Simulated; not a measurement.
**C₂H₅BO: a short trajectory**

What does C₂H₅BO do in its first 50 fs with a Langevin thermostat, with the temperature set to 1500 K?

Program: an electronic-structure code, Gaussian basis. Level of theory: BLYP/def2-SVP with D3(BJ) dispersion. These are calculated values, not measurements.

**1. Structure used throughout**

The structure was relaxed beforehand with PBE0-D4 in a triple-zeta def2 set.

SMILES `BC(=C)O`, 9 atoms, charge 0, spin multiplicity 1.

Atoms are counted from 1 here; the program's logs count them from 0.

Bond lengths: B1–C2 1.534 Å, B1–H5 1.192 Å, B1–H6 1.201 Å, C2–C3 1.344 Å, C2–O4 1.365 Å, C3–H7 1.085 Å, C3–H8 1.080 Å, O4–H9 0.960 Å. Angles: C2–B1–H5 119.6°, C2–B1–H6 120.2°, H5–B1–H6 120.1°, B1–C2–C3 120.0°, B1–C2–O4 121.4°, C3–C2–O4 118.5°, C2–C3–H7 122.1°, C2–C3–H8 119.3°, H7–C3–H8 118.6°, C2–O4–H9 108.4°.

Geometry (Å):

```csv
atom,x (Å),y (Å),z (Å)
B1,0.2246,1.2428,0.1187
C2,-0.0885,-0.2581,0.1527
C3,0.0958,-1.0087,-0.9470
O4,-0.5555,-0.8628,1.2841
H5,0.6308,1.7380,-0.8872
H6,0.0623,1.9169,1.0989
H7,-0.1141,-2.0735,-0.9612
H8,0.4648,-0.5427,-1.8492
H9,-0.6317,-0.1982,1.9732
```

**2. Dynamics**

The input, in.yaml:

```yaml
crystal:
  periodic: [false, false, false]
  atoms:
    - {symbol: B, position_ang: [0.224646, 1.242845, 0.118693]}
    - {symbol: C, position_ang: [-0.088509, -0.258122, 0.152678]}
    - {symbol: C, position_ang: [0.095792, -1.008664, -0.946987]}
    - {symbol: O, position_ang: [-0.555475, -0.862804, 1.284103]}
    - {symbol: H, position_ang: [0.630784, 1.737971, -0.887241]}
    - {symbol: H, position_ang: [0.062310, 1.916862, 1.098874]}
    - {symbol: H, position_ang: [-0.114138, -2.073459, -0.961230]}
    - {symbol: H, position_ang: [0.464759, -0.542711, -1.849236]}
    - {symbol: H, position_ang: [-0.631668, -0.198220, 1.973245]}
basis:
  gaussian: {orbitals: def2-SVP}
magnetization: {spin_polarized: true, initial_magnetization: 0}
hamiltonian: {xc: {name: BLYP}, dispersion: d3bj}
md: {timestep: 1 fs, n_steps: 50, ensemble: nvt_langevin, temperature: 1500, initial_velocities: maxwell_boltzmann, friction: 0.01, seed: 199}
```

On the command line:

```
$ dft run in.yaml --threads 2 --pin off --events-out ev --progress --plain --max-ram 4352MiB
```

The program printed:

```text
Functional definition: BLYP
  name "BLYP"
  cite "Becke, Phys. Rev. A 38, 3098 (1988) doi:10.1103/PhysRevA.38.3098"
  cite "Lee, Yang & Parr, Phys. Rev. B 37, 785 (1988) doi:10.1103/PhysRevB.37.785"
  parameter beta = 0.0042
  parameter a = 0.04918
  parameter b = 0.132
  parameter c = 0.2533
  parameter d = 0.349
  exchange = b88_x(beta = beta)
  correlation = lyp_c(a = a, b = b, c = c, d = d)
903 factors; their error is unknown
mean field evaluation 1: about -4864.3582 eV, gradient 3.9e1 eV
mean field evaluation 2: about -4842.9559 eV, gradient 7.1e1 eV
mean field evaluation 4: about -4871.5707 eV, gradient 8.2e0 eV
mean field evaluation 8: about -4871.9343 eV, gradient 3.1e-2 eV
mean field evaluation 16: about -4871.8932 eV, gradient 2.2e-5 eV
mean field -4871.89318944 eV, -179.0387724242 hartree, gradient 2.2e-5 eV, S^2 0.000000; 0 other end points of the search recorded, 0 dependent functions left out
the calculation of the forces begins
reference -4871.89348225 eV, -179.0387831847 hartree; 15, 15 occupied and 66, 66 virtual orbitals, 903 factors
md step     0: t =     0.00 fs  T =  1333.3 K  F+E_penalty+E_count = -4872.19807354 eV  E_kin = 1.551120 eV  (30 SCF iters)
these checks for a lower state are left out or cut short: starts, cluster_reference, orbital_swaps, neighbouring_geometries, increment
903 factors; their error is unknown
mean field -4871.84694991 eV, -179.0370731525 hartree, gradient 1.6e-5 eV, S^2 0.000000; 0 other end points of the search recorded, 0 dependent functions left out
the calculation of the forces begins
reference -4871.84724625 eV, -179.0370840430 hartree; 15, 15 occupied and 66, 66 virtual orbitals, 903 factors
md step     1: t =     1.00 fs  T =  1332.8 K  F+E_penalty+E_count = -4872.15105195 eV  E_kin = 1.550556 eV  (33 SCF iters, 3 dispersion substeps)
these checks for a lower state are left out or cut short: starts, cluster_reference, orbital_swaps, neighbouring_geometries, increment
903 factors; their error is unknown
mean field -4871.66983386 eV, -179.0305642581 hartree, gradient 1.8e-5 eV, S^2 0.000000; 0 other end points of the search recorded, 0 dependent functions left out
the calculation of the forces begins
reference -4871.67013311 eV, -179.0305752550 hartree; 15, 15 occupied and 66, 66 virtual orbitals, 903 factors
md step     2: t =     2.00 fs  T =  1189.9 K  F+E_penalty+E_count = -4871.97305190 eV  E_kin = 1.384274 eV  (33 SCF iters, 3 dispersion substeps)
[... from here on, the SCF cycles and remarks between the steps are left out ...]
md step     3: t =     3.00 fs  T =  1093.3 K  F+E_penalty+E_count = -4871.78672041 eV  E_kin = 1.271829 eV  (33 SCF iters, 3 dispersion substeps)
md step     4: t =     4.00 fs  T =   860.4 K  F+E_penalty+E_count = -4871.67519737 eV  E_kin = 1.000896 eV  (35 SCF iters, 3 dispersion substeps)
md step     5: t =     5.00 fs  T =   884.9 K  F+E_penalty+E_count = -4871.63197222 eV  E_kin = 1.029435 eV  (35 SCF iters, 3 dispersion substeps)
md step     6: t =     6.00 fs  T =   981.8 K  F+E_penalty+E_count = -4871.59269138 eV  E_kin = 1.142170 eV  (33 SCF iters, 3 dispersion substeps)
md step     7: t =     7.00 fs  T =   910.9 K  F+E_penalty+E_count = -4871.52668453 eV  E_kin = 1.059641 eV  (33 SCF iters, 3 dispersion substeps)
md step     8: t =     8.00 fs  T =   751.4 K  F+E_penalty+E_count = -4871.44288544 eV  E_kin = 0.874157 eV  (35 SCF iters, 3 dispersion substeps)
md step     9: t =     9.00 fs  T =   657.8 K  F+E_penalty+E_count = -4871.38677471 eV  E_kin = 0.765198 eV  (34 SCF iters, 3 dispersion substeps)
md step    10: t =    10.00 fs  T =   739.7 K  F+E_penalty+E_count = -4871.40616105 eV  E_kin = 0.860526 eV  (35 SCF iters, 3 dispersion substeps)
md step    11: t =    11.00 fs  T =   918.6 K  F+E_penalty+E_count = -4871.49937149 eV  E_kin = 1.068608 eV  (34 SCF iters, 3 dispersion substeps)
md step    12: t =    12.00 fs  T =  1002.9 K  F+E_penalty+E_count = -4871.57700861 eV  E_kin = 1.166662 eV  (33 SCF iters, 3 dispersion substeps)
md step    13: t =    13.00 fs  T =  1068.5 K  F+E_penalty+E_count = -4871.60871756 eV  E_kin = 1.243026 eV  (34 SCF iters, 3 dispersion substeps)
md step    14: t =    14.00 fs  T =  1189.9 K  F+E_penalty+E_count = -4871.59017184 eV  E_kin = 1.384208 eV  (34 SCF iters, 3 dispersion substeps)
md step    15: t =    15.00 fs  T =  1082.6 K  F+E_penalty+E_count = -4871.51082420 eV  E_kin = 1.259440 eV  (34 SCF iters, 3 dispersion substeps)
md step    16: t =    16.00 fs  T =   960.2 K  F+E_penalty+E_count = -4871.43822394 eV  E_kin = 1.117064 eV  (33 SCF iters, 3 dispersion substeps)
md step    17: t =    17.00 fs  T =   969.6 K  F+E_penalty+E_count = -4871.49175135 eV  E_kin = 1.127979 eV  (37 SCF iters, 3 dispersion substeps)
md step    18: t =    18.00 fs  T =   986.3 K  F+E_penalty+E_count = -4871.57894027 eV  E_kin = 1.147431 eV  (33 SCF iters, 3 dispersion substeps)
md step    19: t =    19.00 fs  T =  1007.3 K  F+E_penalty+E_count = -4871.52343813 eV  E_kin = 1.171871 eV  (33 SCF iters, 3 dispersion substeps)
md step    20: t =    20.00 fs  T =   946.5 K  F+E_penalty+E_count = -4871.37533873 eV  E_kin = 1.101113 eV  (33 SCF iters, 3 dispersion substeps)
md step    21: t =    21.00 fs  T =   988.8 K  F+E_penalty+E_count = -4871.33922591 eV  E_kin = 1.150338 eV  (34 SCF iters, 3 dispersion substeps)
md step    22: t =    22.00 fs  T =   990.0 K  F+E_penalty+E_count = -4871.36523854 eV  E_kin = 1.151724 eV  (34 SCF iters, 3 dispersion substeps)
md step    23: t =    23.00 fs  T =   978.8 K  F+E_penalty+E_count = -4871.32519159 eV  E_kin = 1.138665 eV  (35 SCF iters, 3 dispersion substeps)
md step    24: t =    24.00 fs  T =   960.8 K  F+E_penalty+E_count = -4871.24447541 eV  E_kin = 1.117781 eV  (35 SCF iters, 3 dispersion substeps)
md step    25: t =    25.00 fs  T =   760.2 K  F+E_penalty+E_count = -4871.22604303 eV  E_kin = 0.884346 eV  (35 SCF iters, 3 dispersion substeps)
md step    26: t =    26.00 fs  T =   808.1 K  F+E_penalty+E_count = -4871.29084453 eV  E_kin = 0.940126 eV  (35 SCF iters, 3 dispersion substeps)
md step    27: t =    27.00 fs  T =   910.4 K  F+E_penalty+E_count = -4871.38949088 eV  E_kin = 1.059153 eV  (34 SCF iters, 3 dispersion substeps)
md step    28: t =    28.00 fs  T =   841.2 K  F+E_penalty+E_count = -4871.42760079 eV  E_kin = 0.978584 eV  (34 SCF iters, 3 dispersion substeps)
md step    29: t =    29.00 fs  T =   797.9 K  F+E_penalty+E_count = -4871.33665936 eV  E_kin = 0.928256 eV  (33 SCF iters, 3 dispersion substeps)
md step    30: t =    30.00 fs  T =   668.7 K  F+E_penalty+E_count = -4871.25362349 eV  E_kin = 0.777903 eV  (33 SCF iters, 3 dispersion substeps)
md step    31: t =    31.00 fs  T =   779.3 K  F+E_penalty+E_count = -4871.37306128 eV  E_kin = 0.906560 eV  (33 SCF iters, 3 dispersion substeps)
md step    32: t =    32.00 fs  T =   966.8 K  F+E_penalty+E_count = -4871.64021598 eV  E_kin = 1.124729 eV  (33 SCF iters, 3 dispersion substeps)
md step    33: t =    33.00 fs  T =  1184.1 K  F+E_penalty+E_count = -4871.77273749 eV  E_kin = 1.377454 eV  (33 SCF iters, 3 dispersion substeps)
md step    34: t =    34.00 fs  T =  1160.6 K  F+E_penalty+E_count = -4871.58870586 eV  E_kin = 1.350229 eV  (32 SCF iters, 3 dispersion substeps)
md step    35: t =    35.00 fs  T =   862.9 K  F+E_penalty+E_count = -4871.27378937 eV  E_kin = 1.003900 eV  (34 SCF iters, 3 dispersion substeps)
md step    36: t =    36.00 fs  T =   716.8 K  F+E_penalty+E_count = -4871.09927305 eV  E_kin = 0.833888 eV  (35 SCF iters, 3 dispersion substeps)
md step    37: t =    37.00 fs  T =   579.1 K  F+E_penalty+E_count = -4871.10736389 eV  E_kin = 0.673644 eV  (34 SCF iters, 3 dispersion substeps)
md step    38: t =    38.00 fs  T =   652.2 K  F+E_penalty+E_count = -4871.23331156 eV  E_kin = 0.758740 eV  (34 SCF iters, 3 dispersion substeps)
md step    39: t =    39.00 fs  T =   770.7 K  F+E_penalty+E_count = -4871.39016219 eV  E_kin = 0.896583 eV  (32 SCF iters, 3 dispersion substeps)
md step    40: t =    40.00 fs  T =  1002.9 K  F+E_penalty+E_count = -4871.52124433 eV  E_kin = 1.166765 eV  (34 SCF iters, 3 dispersion substeps)
md step    41: t =    41.00 fs  T =  1023.3 K  F+E_penalty+E_count = -4871.49375685 eV  E_kin = 1.190476 eV  (34 SCF iters, 3 dispersion substeps)
md step    42: t =    42.00 fs  T =   921.4 K  F+E_penalty+E_count = -4871.32799997 eV  E_kin = 1.071927 eV  (34 SCF iters, 3 dispersion substeps)
md step    43: t =    43.00 fs  T =   829.3 K  F+E_penalty+E_count = -4871.27243089 eV  E_kin = 0.964815 eV  (34 SCF iters, 3 dispersion substeps)
md step    44: t =    44.00 fs  T =   829.2 K  F+E_penalty+E_count = -4871.33093738 eV  E_kin = 0.964622 eV  (33 SCF iters, 3 dispersion substeps)
md step    45: t =    45.00 fs  T =   959.5 K  F+E_penalty+E_count = -4871.37445733 eV  E_kin = 1.116209 eV  (34 SCF iters, 3 dispersion substeps)
md step    46: t =    46.00 fs  T =   924.3 K  F+E_penalty+E_count = -4871.29795938 eV  E_kin = 1.075267 eV  (34 SCF iters, 3 dispersion substeps)
md step    47: t =    47.00 fs  T =   710.9 K  F+E_penalty+E_count = -4871.10334191 eV  E_kin = 0.826982 eV  (35 SCF iters, 3 dispersion substeps)
md step    48: t =    48.00 fs  T =   657.6 K  F+E_penalty+E_count = -4870.95763885 eV  E_kin = 0.765062 eV  (35 SCF iters, 3 dispersion substeps)
md step    49: t =    49.00 fs  T =   760.0 K  F+E_penalty+E_count = -4870.99712017 eV  E_kin = 0.884143 eV  (35 SCF iters, 3 dispersion substeps)
these checks for a lower state are left out or cut short: starts, cluster_reference, orbital_swaps, neighbouring_geometries, increment
903 factors; their error is unknown
mean field -4870.86981578 eV, -179.0011641358 hartree, gradient 2.6e-5 eV, S^2 0.000000; 0 other end points of the search recorded, 0 dependent functions left out
the calculation of the forces begins
reference -4870.87010984 eV, -179.0011749424 hartree; 15, 15 occupied and 66, 66 virtual orbitals, 903 factors
903 factors; their error is unknown
mean field evaluation 416: about -4870.9091 eV, gradient 2.6e-1 eV
mean field -4870.86981578 eV, -179.0011641358 hartree, gradient 2.6e-5 eV, S^2 0.000000; 2 other end points of the search recorded, 0 dependent functions left out
the calculation of the forces begins
reference -4870.87010984 eV, -179.0011749423 hartree; 15, 15 occupied and 66, 66 virtual orbitals, 903 factors
md step    50: t =    50.00 fs  T =   810.1 K  F+E_penalty+E_count = -4871.18671546 eV  E_kin = 0.942388 eV  (38 SCF iters, 3 dispersion substeps)
Total energy: -4871.18700952 eV, -179.0128207908 hartree
Atom 0 at     0.592798     0.824014    -0.018668 Å, force     1.272743     3.949318     1.770904 eV/Å
Atom 1 at    -0.079220    -0.433630     0.045043 Å, force    -2.204965    -3.551116     0.028189 eV/Å
Atom 2 at     0.218283    -1.448023    -0.827318 Å, force     2.884570    -2.258629    -0.768385 eV/Å
Atom 3 at    -0.919454    -0.697174     1.093741 Å, force     0.026596     1.171432     0.731738 eV/Å
Atom 4 at     1.141150     1.107527    -1.021156 Å, force     0.525007     0.705688    -0.404679 eV/Å
Atom 5 at     0.536446     1.587108     1.185607 Å, force     0.280877    -1.129983    -2.193359 eV/Å
Atom 6 at     0.287657    -2.587271    -0.569990 Å, force    -1.128213     1.681824    -0.070811 eV/Å
Atom 7 at     0.989656    -1.312931    -1.662457 Å, force    -1.137139     0.493782     0.692565 eV/Å
Atom 8 at    -0.867842     0.197847     1.543677 Å, force    -0.519475    -1.062316     0.213839 eV/Å
Dipole moment:     0.076542    -0.006603    -0.026374 e Å
```

It took 6.1 min on 2 threads of Intel Xeon at 2.50GHz, shared host.

**3. The trajectory**

One row in 4; energies are counted from the first frame:

```csv
time (fs),T (K),potential (meV),B1–H6 (Å)
0.0,1333,0.0,1.201
4.0,860,522.9,1.166
8.0,751,755.2,1.353
12.0,1003,621.1,1.315
16.0,960,759.8,1.107
20.0,947,822.7,1.266
24.0,961,953.6,1.353
28.0,841,770.5,1.146
32.0,967,557.9,1.194
36.0,717,1098.8,1.421
40.0,1003,676.8,1.308
44.0,829,867.1,1.079
48.0,658,1240.4,1.331
```

Positions (Å) and forces (eV/Å) at 50.0 fs:

```xyz
9

B     0.593    0.824   -0.019    1.273    3.949    1.771
C    -0.079   -0.434    0.045   -2.205   -3.551    0.028
C     0.218   -1.448   -0.827    2.885   -2.259   -0.768
O    -0.919   -0.697    1.094    0.027    1.171    0.732
H     1.141    1.108   -1.021    0.525    0.706   -0.405
H     0.536    1.587    1.186    0.281   -1.130   -2.193
H     0.288   -2.587   -0.570   -1.128    1.682   -0.071
H     0.990   -1.313   -1.662   -1.137    0.494    0.693
H    -0.868    0.198    1.544   -0.519   -1.062    0.214
```

**4. Results**

| quantity | value |
| --- | --- |
| length | 50 steps of 1.0 fs |
| temperature, first and last frame | 1333, 810 K |
| temperature, second half | mean 842 K, from 579 to 1184 K |
| swing of the potential | 1240 meV |
| range of B1–H6 | 1.079 to 1.428 Å |

In words: The temperature starts at 1333 K and ranges from 579 to 1333 K; in so small a system it swings widely. The first value differs from the one set because the log counts other degrees of freedom than the draw of velocities did. B1–H6 swings most, by 0.35 Å; no bond breaks. A run of 50 fs gives no averages.
